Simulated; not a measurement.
**MgSi: equation of state with r2SCAN**

Crystal: MgSi.

```xyz
4
Lattice="1.5025 -5.4260 0.0000 1.5025 5.4260 0.0000 0.0000 0.0000 4.3402" Properties=species:S:1:pos:R:3 pbc="T T T"
Si    1.5025   -0.7666    3.2551
Si    1.5025    0.7666    1.0850
Mg    1.5025    3.5987    1.0850
Mg    1.5025   -3.5987    3.2551
```

The cell comes from a database or a generator and needn't be the stable form of this composition.

```json
{"Program": "unnamed code", "Task": "equation of state", "Functional": "r2SCAN", "Potentials or basis": "all-electron LAPW, scalar-relativistic", "Basis error allowed": "0.002 eV/atom", "k mesh": "9 × 9 × 6", "Occupations": "fermi-dirac, width 0.05 eV", "Spin": "no spin polarisation"}
```

```yaml
Equilibrium_volume: 17.36 Å³/atom
Bulk_modulus_at_fixed_shape_and_positions: 64 GPa
Pressure_derivative_of_the_bulk_modulus: 4.6
```

Energy against volume, from the lowest point:
| volume (Å³/atom) | energy (meV/atom) |
| --- | --- |
| 16.630 | 6.76 |
| 16.984 | 1.74 |
| 17.338 | 0.00 |
| 17.692 | 1.21 |
| 18.046 | 5.01 |
| 18.400 | 11.13 |
| 18.754 | 19.36 |

All runs of the series together: 87 s on 2 threads of Arm Neoverse V1, on a shared host.

Caveat: the cell was scaled at fixed shape and fractional positions, which overstates the stiffness of a crystal with free parameters, most of all of layers and chains.
